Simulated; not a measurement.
Input:

```yaml
crystal:
  lattice:
    - [5.708419, 0.0, 0.0]
    - [1.779587, 5.42394, 0.0]
    - [0.0, 0.0, 17.027074]
  atoms:
    - { symbol: Sn, position: [0.0, 0.0, 0.05873] }
    - { symbol: Sn, position: [0.3811709, 0.3811709, 0.1265248] }
    - { symbol: O, position: [0.1601859, 0.1601859, 0.141521] }
    - { symbol: O, position: [0.0758709, 0.6864709, 0.1265248] }
    - { symbol: O, position: [0.6021559, 0.6021559, 0.1115286] }
    - { symbol: O, position: [0.6864709, 0.0758709, 0.1265248] }
    - { symbol: Sn, position: [0.7623417, 0.7623417, 0.1943195] }
    - { symbol: Sn, position: [0.1435126, 0.1435126, 0.2621143] }
    - { symbol: O, position: [0.9225276, 0.9225276, 0.2771105] }
    - { symbol: O, position: [0.8382126, 0.4488126, 0.2621143] }
    - { symbol: O, position: [0.3644976, 0.3644976, 0.2471181] }
    - { symbol: O, position: [0.4488126, 0.8382126, 0.2621143] }
    - { symbol: Sn, position: [0.5246834, 0.5246834, 0.3299091] }
    - { symbol: Sn, position: [0.9058543, 0.9058543, 0.3977038] }
    - { symbol: O, position: [0.6848693, 0.6848693, 0.4127] }
    - { symbol: O, position: [0.6005543, 0.2111543, 0.3977038] }
    - { symbol: O, position: [0.1268393, 0.1268393, 0.3827076] }
    - { symbol: O, position: [0.2111543, 0.6005543, 0.3977038] }
    - { symbol: C, position: [0.7914925, 0.8236777, 0.5160648] }
    - { symbol: F, position: [0.6834643, 1.007875, 0.5618742] }
    - { symbol: F, position: [0.8995208, 0.6394803, 0.5618742] }
basis:
  ecutwfc: 420.0
kpoints:
  mp_grid: { grid: [3, 3, 1] }
hamiltonian:
  xc: pbe
  dispersion: d3bj
  pseudopotentials: { kind: paw, paw: { folder: soft_1 } }
scf:
  occupations: { method: gaussian, width: 0.05 }
  lower_state_search: "off"
relax:
  f_tol: 0.03
  max_steps: 60
  adjacent_minimum: "off"
  constraints: [{ sites: [0, 1, 2, 3, 4, 5] }]
output:
  write_density: true
  write_potential: true
  elf: true
  volumetric_format: npy
```

Launched with:

```bash
$ dft run input.yaml --threads 4 --pin off --max-ram 10240MiB --backend cpu --events-out ev --progress --plain --runs-dir out
```

Hardware: 4 threads of Arm Neoverse V1, on a shared host.

Task: Roughly how long does this run take, and how much memory?

Result: 5.3 min, with a peak of 1.5 GiB, for 31 ionic steps.
